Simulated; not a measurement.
**CdTe: stress in a strained cell**

Aim: deform CdTe (equal xx and yy strain of -2 %) and compute stress, forces and field gradients with LAPW, PAW and all-electron datasets made for the crystal.

Program: an electronic-structure code. Level of theory: DFT PBE, scalar-relativistic. These are calculated values, not measurements.

### Step 1. The structure to begin with

The structure is orthorhombic, space group Cmcm (No. 63). The conventional cell has a = 6.131 Å, b = 6.189 Å, c = 6.091 Å, α = 90.00°, β = 90.00°, γ = 90.00°. Around Cd (site symmetry m2m) lie 6 Te at 3.03 to 3.16 Å. Te (site symmetry m2m) has 6 Cd at 3.03 to 3.16 Å as nearest neighbours.

Coordinates:

```
Cd Te
1.0
     3.06529   -3.09461    0.00000
     3.06529    3.09461    0.00000
     0.00000    0.00000    6.09065
Cd Te
2 2
Cartesian
  3.0653 1.3800 4.5680
  3.0653 -1.3800 1.5227
  3.0653 -1.6472 4.5680
  3.0653 1.6472 1.5227
```

Atoms are numbered in the order of the input: Cd1, Cd2, Te3, Te4.

### Step 2. After the deformation

Space group Cmcm before, Cmcm after.

### Step 3. Full-potential LAPW

input.yaml reads:

```yaml
crystal:
  lattice:
    - [3.00398518, -3.03271682, 0.0]
    - [3.00398518, 3.03271682, 0.0]
    - [0.0, 0.0, 6.090652]
  atoms:
    - { symbol: Cd, position: [0.27703, 0.72297, 0.75] }
    - { symbol: Cd, position: [0.72297, 0.27703, 0.25] }
    - { symbol: Te, position: [0.766137, 0.233863, 0.75] }
    - { symbol: Te, position: [0.233863, 0.766137, 0.25] }
kpoints:
  mp_grid: { grid: [9, 9, 6] }
  band_path:
    path:
      - [0.0, 0.0, 0.0]
      - [-0.5, 0.5, 0.0]
      - [-0.4952854913, 0.5047145087, 0.0]
      - [0.4952854913, 0.4952854913, 0.0]
      - [0.0, 0.0, 0.0]
      - [0.0, 0.0, 0.5]
      - [0.4952854913, 0.4952854913, 0.5]
      - [-0.4952854913, 0.5047145087, 0.5]
      - [-0.5, 0.5, 0.5]
    npoints: 5
scf:
  occupations: { method: fermi_dirac, width: 0.05 }
hamiltonian:
  xc: pbe
  pseudopotentials: { kind: all_electron, lapw: { basis_error: 0.001 } }
output:
  forces: true
  stress: true
  eigenvalues: true
```

Launch:

```
$ dft run input.yaml --threads 1 --pin off --max-ram 4096MiB --backend cpu --events-out ev --progress --plain --runs-dir out
```

Output (excerpt; [...] marks lines left out):

```text
LAPW: plane waves up to 7.595 Å⁻¹, error target 1.0e-3 eV per atom; small_component_spin mean_spin; Cd in spheres of 1.500 Å, 20 of its electrons in bands, Dirac shells []; Te in spheres of 1.466 Å, 24 of its electrons in bands, Dirac shells []
[...]
Pseudopotentials: kind: all_electron
Pseudopotential: Cd, LAPW, valence charge 20, Koelling and Harmon's equation, gaussian nucleus
Pseudopotential: Te, LAPW, valence charge 24, Koelling and Harmon's equation, gaussian nucleus
Functional definition: PBE
[...]
Crystal: 4 atoms, lattice volume = 110.975 Å³
Basis set: ecut = 219.75458947083328 eV, 823 PW (Γ), exchange–correlation at level 2
Bands: 53, of which v1, the nominal top of the filled ones, is band 44 counted from 1 (43 counted from 0)
Symmetry: 8 space group operations
Space group: Cmcm (ITA 63), of the structure as read, at distance tolerance 4.8e-5 Å
k-points: 100 of 486
[...]
SCF iter   1: F=—  HF=-674241.232809 eV  |F-HF|=—  |Δ(HF+E_count)|=         —  Δρ=2.15e-2  dr2=1.18e0  ethr=1.34e-3  ⟨swp⟩=2.0  Hψ=33539  notcnv=0
[...]
SCF iter   7: F=-674240.724475 eV  HF=-674240.724475 eV  |F-HF|=4.90e-8  |Δ(HF+E_count)|=   1.40e-6  Δρ=6.34e-6  dr2=2.78e-8  ethr=5.73e-10  ⟨swp⟩=3.0  Hψ=16253  notcnv=0
[...]
NSCF: frozen V_eff on 41 k-points
SCF converged after 7 iterations
Free energy (F): -674240.724475 eV
[...]
E sigma→0 (E₀):  -674240.717014 eV
Entropy (-TS):   -0.014923 eV (-3.731 meV/atom)
Fermi energy:    12.123731 eV
[...]
--- Forces (eV/Å), atoms counted from 1 ---
  atom   1  Cd    -0.00000000     0.08898725    -0.00000000
  atom   2  Cd     0.00000000    -0.08898725     0.00000000
  atom   3  Te    -0.00000000    -0.00908284     0.00000000
  atom   4  Te     0.00000000     0.00908284    -0.00000000
[...]
--- Stress (GPa, compression-positive) ---
        2.122720      -0.000000      -0.000000
       -0.000000       1.887920       0.000000
       -0.000000       0.000000       1.299056
  P = ⅓ Tr σ = 1.7699 GPa (17.699 kbar)
--- Band table (eV; the first three rows and the last of 100) ---
[...]
```

Run time: 2.1 min. Hardware: 1 thread of Arm Neoverse V1, shared host; peak memory 0.93 GiB.

Read from it: pressure 1.77 GPa; no gap; largest force 0.089 eV/Å.

### Step 4. PAW with frozen cores

input.yaml reads:

```yaml
crystal:
  lattice:
    - [3.00398518, -3.03271682, 0.0]
    - [3.00398518, 3.03271682, 0.0]
    - [0.0, 0.0, 6.090652]
  atoms:
    - { symbol: Cd, position: [0.27703, 0.72297, 0.75] }
    - { symbol: Cd, position: [0.72297, 0.27703, 0.25] }
    - { symbol: Te, position: [0.766137, 0.233863, 0.75] }
    - { symbol: Te, position: [0.233863, 0.766137, 0.25] }
kpoints:
  mp_grid: { grid: [9, 9, 6] }
scf:
  occupations: { method: fermi_dirac, width: 0.05 }
hamiltonian:
  xc: pbe
  pseudopotentials: { kind: paw }
output:
  forces: true
  stress: true
  eigenvalues: true
  efg: { contact_densities: true }
```

Launch:

```
$ dft run input.yaml --threads 1 --pin off --max-ram 4096MiB --backend cpu --events-out ev --progress --plain --runs-dir out
```

Output (excerpt; [...] marks lines left out):

```text
Cd, Te: output.efg is read without spin–orbit coupling, which moves field gradients at and beside such atoms by some per cent and up to a factor of two; PAW files take it under magnetization.noncollinear and magnetization.spin_orbit
[...]
Pseudopotentials: kind: paw
Pseudopotential: Cd, paw, valence charge 20, recommended cutoff 420 eV (normal)
Pseudopotential: Te, paw, valence charge 16, recommended cutoff 420 eV (normal)
[... 1 set-up line as earlier in the session ...]
[...]
Crystal: 4 atoms, lattice volume = 110.975 Å³
Basis set: ecut = 420 eV, 2161 PW (Γ), exchange–correlation on 60×60×90 points (8 copies of the dense FFT grid, shifted against one another)
Bands: 44, of which v1, the nominal top of the filled ones, is band 36 counted from 1 (35 counted from 0)
[... 2 set-up lines as earlier in the session ...]
k-points: 100 of 486
[...]
--- Stress (GPa, compression-positive) ---
        2.112537      -0.000000      -0.000000
       -0.000000       1.877744       0.000000
       -0.000000       0.000000       1.287368
  P = ⅓ Tr σ = 1.7592 GPa (17.592 kbar)
--- PAW observables at the nuclei: V_zz in 10²¹ V/m², potentials from the cell's mean, atoms counted from 1 ---
  atom   1  Cd V_zz =    +0.679119   η = 0.8405   by run symmetry: allowed
            electrostatic potential = -7707.393914 V   contact ρ = 1035918.588873 e/Å³
  atom   2  Cd V_zz =    +0.679119   η = 0.8405   by run symmetry: allowed
            electrostatic potential = -7707.393914 V   contact ρ = 1035918.588873 e/Å³
  atom   3  Te V_zz =    -3.296659   η = 0.4340   by run symmetry: allowed
            electrostatic potential = -8649.560156 V   contact ρ = 1468735.931702 e/Å³
  atom   4  Te V_zz =    -3.296659   η = 0.4340   by run symmetry: allowed
            electrostatic potential = -8649.560156 V   contact ρ = 1468735.931702 e/Å³
--- Band table (eV; the first three rows and the last of 100) ---
[...]
```

Wall time 31 s (1 thread of Arm Neoverse V1, shared host); peak memory 0.59 GiB.

Read from it: pressure 1.76 GPa; no gap; largest force 0.089 eV/Å; Vzz Cd1 0.68 (η = 0.84), Te3 -3.30 (η = 0.43) (10²¹ V/m²).

### Step 5. Datasets made for this crystal

input.yaml: that of step 4 with these lines changed.

```diff
@@ -16,3 +16,3 @@
   xc: pbe
-  pseudopotentials: { kind: paw }
+  pseudopotentials: { kind: all_electron, datasets: crystal }
 output:
```

Launch:

```
$ dft run input.yaml --threads 1 --pin off --max-ram 4096MiB --backend cpu --events-out ev --progress --plain --runs-dir out
```

Output:

```text
hamiltonian.pseudopotentials.datasets: crystal makes datasets for this crystal and solves the spheres of its atoms anew in each pass: cutoff 240.0 eV, the density's 960.0 eV; for an error of 0.50 meV an atom under PBE, 2.0 meV for the cell; an energy difference from a run of another recipe may be off by several times the error for the cell, under r2SCAN by more, where some 0.1 meV an atom stays at smaller errors; Cd in spheres of 1.376 Å, 12 of its electrons in bands; Te in spheres of 1.376 Å, 6 of its electrons in bands, 10 on its site; only band paths and densities of states list, in semicore columns, the levels of the semicore shells that are solved separately: 4d of Te
Cd, Te: output.efg is read without spin–orbit coupling, which moves field gradients at and beside such atoms by some per cent and up to a factor of two; PAW files take it under magnetization.noncollinear and magnetization.spin_orbit
Engine: dft
[... 1 set-up line as earlier in the session ...]
Pseudopotential: Cd, paw, valence charge 12, recommended cutoff 240 eV (normal), Koelling and Harmon's equation, gaussian nucleus
Pseudopotential: Te, paw, valence charge 16, recommended cutoff 240 eV (normal), Koelling and Harmon's equation, gaussian nucleus
[... 1 set-up line as earlier in the session ...]
  parameter kappa = 0.804
  parameter beta = 0.06672455060314922
  exchange = pbe_x(kappa = kappa, mu = beta*pi^2/3)
  correlation = pbe_c(beta = beta)
Crystal: 4 atoms, lattice volume = 110.975 Å³
Basis set: ecut = 240 eV, 931 PW (Γ), exchange–correlation on 48×48×64 points (8 copies of the dense FFT grid, shifted against one another)
Bands: 22, of which v1, the nominal top of the filled ones, is band 18 counted from 1 (17 counted from 0)
[... 2 set-up lines as earlier in the session ...]
k-points: 100 of 486
Non-local potential: Cd, projectors of the file, l = 0: 1, l = 1: 1, l = 2: 2
Non-local potential: Te, projectors of the file, l = 0: 1, l = 1: 1
PAW form: soft (Blöchl's): semilocal exchange-correlation on the pseudo side does not see the compensation charge
PAW one-centre angular grid: Cd, 590 points (default); XC on its mesh's 1869 points in the sphere
PAW one-centre angular grid: Te, 110 points (default); XC on its mesh's 1857 points in the sphere
Initial density: superposition of atomic densities (neutral atoms: chi_scale 0, normalization atom)
Initial wavefunctions: pseudopotential atomic-orbital guess
Functional: x = pbe(κ = 0.804, μ = 0.2195149727645171), c = pbe(β = 0.06672455060314922)
iter 1 solved again at ethr=4.56e-3 eV; its pass at ethr=1.00e-1 eV (dr2=1.64e0 eV) is discarded
SCF iter   1: F=—  HF=-674241.263236 eV  |F-HF|=—  |Δ(HF+E_count)|=         —  Δρ=2.52e-2  dr2=1.60e0  ethr=4.56e-3  ⟨swp⟩=4.5  Hψ=11890  notcnv=0
preconditioner: auto → Kerker (q_TF=auto, 2.262 Å⁻¹)  [metal: Δε(μ)=0.109 eV  Ē_g=9.412 eV  σ=0.050 eV  W_gap=0.47  n_scr=20 (ndim 8)  ℏωp=21.1 eV  f_vac=0.000  D(μ)=1.23/eV (n_scr^D=2)]
SCF iter   2: F=—  HF=-674240.875685 eV  |F-HF|=—  |Δ(HF+E_count)|=   3.88e-1  Δρ=1.46e-2  dr2=5.01e-1  ethr=4.43e-3  ⟨swp⟩=2.1  Hψ=4409  notcnv=0  defer=2
iter 3 solved again at ethr=7.88e-5 eV; its pass at ethr=1.39e-3 eV (dr2=2.84e-2 eV) is discarded
SCF iter   3: F=—  HF=-674240.725046 eV  |F-HF|=—  |Δ(HF+E_count)|=   1.51e-1  Δρ=4.10e-3  dr2=2.91e-2  ethr=7.88e-5  ⟨swp⟩=2.1  Hψ=10062  notcnv=0  defer=3
SCF iter   4: F=—  HF=-674240.721736 eV  |F-HF|=—  |Δ(HF+E_count)|=   3.31e-3  Δρ=1.99e-3  dr2=2.68e-3  ethr=7.88e-5  ⟨swp⟩=3.1  Hψ=5588  notcnv=0  defer=6
SCF iter   5: F=—  HF=-674240.725354 eV  |F-HF|=—  |Δ(HF+E_count)|=   3.62e-3  Δρ=7.87e-4  dr2=4.65e-4  ethr=7.44e-6  ⟨swp⟩=3.0  Hψ=4504  notcnv=0  defer=2
SCF iter   6: F=—  HF=-674240.725353 eV  |F-HF|=—  |Δ(HF+E_count)|=   1.13e-6  Δρ=3.55e-4  dr2=1.00e-4  ethr=1.29e-6  ⟨swp⟩=2.1  Hψ=4725  notcnv=0  defer=2
SCF iter   7: F=—  HF=-674240.725354 eV  |F-HF|=—  |Δ(HF+E_count)|=   7.66e-7  Δρ=5.48e-5  dr2=3.44e-6  ethr=2.78e-7  ⟨swp⟩=2.4  Hψ=4082  notcnv=0  defer=2
SCF iter   8: F=—  HF=-674240.725340 eV  |F-HF|=—  |Δ(HF+E_count)|=   1.44e-5  Δρ=1.96e-5  dr2=7.00e-7  ethr=9.56e-9  ⟨swp⟩=3.5  Hψ=5029  notcnv=0  defer=2
SCF iter   9: F=-674240.725340 eV  HF=-674240.725340 eV  |F-HF|=3.92e-8  |Δ(HF+E_count)|=   8.58e-8  Δρ=6.49e-6  dr2=7.80e-8  ethr=1.94e-9  ⟨swp⟩=3.0  Hψ=4392  notcnv=0  defer=1
SCF 1 converged in 9 iterations: F = -674240.725341 eV  dr2 = 7.80e-8
  Residual-converged pass: ⟨swp⟩=4.0  Hψ=5992  notcnv=0  max |occ|·‖R‖ = 6.7e-6 eV (tolerance 6.7e-6 eV)  dr2=7.41e-8  dr2_onsite=1.49e-8  max |Δocc| = 5.4e-10
SCF converged after 9 iterations
Free energy (F): -674240.725341 eV
Harris-Foulkes:  -674240.725341 eV  (|F-HF|=3.92e-8)
Internal energy: -674240.710418 eV  (E = F + TS)
E sigma→0 (E₀):  -674240.717879 eV
Entropy (-TS):   -0.014922 eV (-3.731 meV/atom)
Past the cutoff: the bands carry plane waves up to 1.75 times it, of which those up to 1.5 times it add -0.000393 eV an atom, each by itself; the spheres take 0.000418 eV an atom off the energy for waves past 1.75 times it
By the cutoff:   a pressure is off by up to 0.007 GPa (1.2 times the spheres' own share and the shells' term, over an atom's volume, and 0.004 GPa: a bound that held against runs at twice the plane waves)
Past the cutoffs: a stress includes 0.0015 GPa for waves and charges beyond them, in addition to the slope of what the spheres take
In the spheres:  the bands' charges fall short by 1.9e-7 e at most (sound up to 1e-3), those of shells solved beside the bands by 3.6e-7 e (sound up to 5e-4)
Fermi energy:    12.123803 eV
--- Per-component energies (eV) ---
  The terms above E_closure are by the made datasets' own strengths, without shells solved beside the bands.
--- Forces (eV/Å), atoms counted from 1 ---
  atom   1  Cd    -0.00000000     0.08896385     0.00000000
  atom   2  Cd     0.00000000    -0.08896385    -0.00000000
  atom   3  Te    -0.00000000    -0.00922302     0.00000000
  atom   4  Te     0.00000000     0.00922302    -0.00000000
  max |Σ_I F_I| component: 1.39e-17 eV/Å
--- Stress (GPa, compression-positive) ---
        2.121380       0.000000      -0.000000
        0.000000       1.886555       0.000000
       -0.000000       0.000000       1.297710
  P = ⅓ Tr σ = 1.7685 GPa (17.685 kbar)
  It holds what live shells' own plane waves past their cutoff add
--- PAW observables at the nuclei: V_zz in 10²¹ V/m², potentials from the cell's mean, atoms counted from 1 ---
  atom   1  Cd V_zz =    +0.691373   η = 0.8340   by run symmetry: allowed
            electrostatic potential = -7707.323799 V   contact ρ = 1035899.052424 e/Å³
  atom   2  Cd V_zz =    +0.691373   η = 0.8340   by run symmetry: allowed
            electrostatic potential = -7707.323799 V   contact ρ = 1035899.052424 e/Å³
  atom   3  Te V_zz =    -3.268095   η = 0.4288   by run symmetry: allowed
            electrostatic potential = -8649.541558 V   contact ρ = 1468577.144738 e/Å³
  atom   4  Te V_zz =    -3.268095   η = 0.4288   by run symmetry: allowed
            electrostatic potential = -8649.541558 V   contact ρ = 1468577.144738 e/Å³
--- Band table (eV; the first three rows and the last of 100) ---
  k-point 0: bands = ["0.4003", "1.2673", "3.7597", "3.7868", "3.8080", "3.8242", "3.8360", "3.8370", "3.8431", "3.9650", "3.9686", "4.6434", "7.9329", "10.0030", "10.0455", "10.9043", "11.5764", "11.6918", "11.7585", "12.5973", "16.4062"]
  k-point 1: bands = ["0.4732", "1.2391", "3.7627", "3.7788", "3.7967", "3.8189", "3.8268", "3.8503", "3.8503", "3.9554", "3.9600", "4.4226", "8.2013", "10.0975", "10.1414", "10.9200", "11.2015", "11.4565", "11.5874", "13.6450", "16.4929"]
  k-point 2: bands = ["0.6703", "1.1314", "3.7514", "3.7722", "3.8002", "3.8049", "3.8180", "3.8704", "3.8721", "3.9305", "3.9353", "4.0393", "8.7335", "10.0204", "10.3617", "10.4103", "11.1423", "11.2042", "12.2162", "14.6734", "16.7557"]
  k-point 99: bands = ["1.4138", "1.4138", "3.7353", "3.7353", "3.8487", "3.8487", "3.8527", "3.8527", "3.9587", "3.9587", "4.4730", "4.4730", "8.2552", "8.2552", "8.8478", "8.8478", "9.4400", "9.4400", "14.4275", "14.4275", "16.7657"]
```

Run time: 29 s. Hardware: 1 thread of Arm Neoverse V1, shared host; peak memory 0.79 GiB.

This run gives: pressure 1.77 GPa; no gap; largest force 0.089 eV/Å; Vzz Cd1 0.69 (η = 0.83), Te3 -3.27 (η = 0.43) (10²¹ V/m²).

### Step 6. Stress and forces compared

Stress (GPa, compression positive):

```
          method    xx    yy    zz    yz    xz    xy
            LAPW  2.12  1.89  1.30  0.00  0.00  0.00
             PAW  2.11  1.88  1.29  0.00  0.00  0.00
crystal datasets  2.12  1.89  1.30  0.00  0.00  0.00
```

Forces (eV/Å):

```
atom  LAPW x  LAPW y  LAPW z  PAW x   PAW y  PAW z  crystal datasets x  crystal datasets y  crystal datasets z
 Cd1   0.000   0.089   0.000  0.000   0.089  0.000               0.000               0.089               0.000
 Cd2   0.000  -0.089   0.000  0.000  -0.089  0.000               0.000              -0.089               0.000
 Te3   0.000  -0.009   0.000  0.000  -0.009  0.000               0.000              -0.009               0.000
 Te4   0.000   0.009   0.000  0.000   0.009  0.000               0.000               0.009               0.000
```

```
          method  pressure (GPa)  largest force (eV/Å)  Vzz Cd1 (10²¹ V/m²)  Vzz Te3 (10²¹ V/m²)  SCF cycles, all passes
            LAPW            1.77                 0.089                    –                    –                       7
             PAW            1.76                 0.089                 0.68                -3.30                       6
crystal datasets            1.77                 0.089                 0.69                -3.27                       9
```

### Step 7. Outcome

| quantity | value |
| --- | --- |
| pressure | LAPW 1.77, PAW 1.76, crystal datasets 1.77 GPa |
| largest shear or deviatoric stress (LAPW) | 0.47 GPa |

In words: The largest part of the stress beyond the pressure is 0.47 GPa in size, in the zz component; the atoms are carried along and not relaxed. No run of the undeformed cell stands beside it, so the pressure holds what the given cell had before the change. PAW: stress within 0.01 GPa of LAPW, forces within 1 meV/Å. Crystal datasets: stress within 0.01 GPa of LAPW, forces within 1 meV/Å. Spin-orbit coupling is left out, though the cell holds Te; in elements this heavy it can shift bands and gaps by tenths of an eV.
